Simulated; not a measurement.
# HgTe: the cost of one run

Computed with an electronic-structure code (DFT PBE+D3(BJ), scalar-relativistic, plane waves, PAW, unless a step's input says otherwise).

4 further runs of the same task are left out: 2 that didn't finish, 2 set aside as unsound or not needed.

### 1 The starting structure

The structure is trigonal, space group P3_221 (No. 154). The conventional cell has a = 3.663 Å, b = 3.663 Å, c = 8.842 Å, α = 90.00°, β = 90.00°, γ = 120.00°. Hg (site symmetry 2) has 2 O at 2.04 Å as nearest neighbours. O (site symmetry 2) is surrounded by 2 Hg at 2.04 Å.

Structure file:

```
Hg O
1.0
     3.66313    0.00000    0.00000
    -1.83156    3.17236    0.00000
     0.00000    0.00000    8.84158
Hg O
3 3
Direct
  0.76864 0.76864 0.00000
  0.23136 0.00000 0.66667
  0.00000 0.23136 0.33333
  0.44655 0.44655 0.50000
  0.55345 0.00000 0.16667
  0.00000 0.55345 0.83333
```

It goes back to an entry of the Materials Project, which need not be the stable form.

It is the result of an earlier relaxation at this level (volume 17.12 Å³/atom; gap on the mesh: 1.42 eV).

### 2 O → Te: the starting cell

The start of HgTe: fractional positions of relaxed HgO, cell scaled by 1.226, a guess from tabulated radii.

### 3 Probe: one point at the start (HgTe)

Contents of input.yaml:

```yaml
crystal:
  lattice:
    - [4.4916983526, 0.0, 0.0]
    - [-2.2458491763, 3.8899248795, 0.0]
    - [0.0, 0.0, 10.8414819964]
  atoms:
    - { symbol: Hg, position: [0.7686386684, 0.7686386684, 0.0] }
    - { symbol: Hg, position: [0.2313613316, 0.0, 0.6666666667] }
    - { symbol: Hg, position: [0.0, 0.2313613316, 0.3333333333] }
    - { symbol: Te, position: [0.4465535631, 0.4465535631, 0.5] }
    - { symbol: Te, position: [0.5534464369, 0.0, 0.1666666667] }
    - { symbol: Te, position: [0.0, 0.5534464369, 0.8333333333] }
basis:
  ecutwfc: 420
kpoints:
  mp_grid: { grid: [6, 6, 2] }
hamiltonian:
  xc: pbe
  dispersion: d3bj
scf:
  occupations: { method: gaussian, width: 0.1 }
output:
  forces: true
  stress: true
  eigenvalues: true
```

Started as:

```bash
dft run input.yaml --threads 1 --pin off --max-ram 2560MiB --backend cpu --events-out ev --progress --plain --runs-dir out
```

What time and memory should one allow on 1 thread of Arm Neoverse V1, shared host?

About 13 s, with a peak of 0.45 GiB.
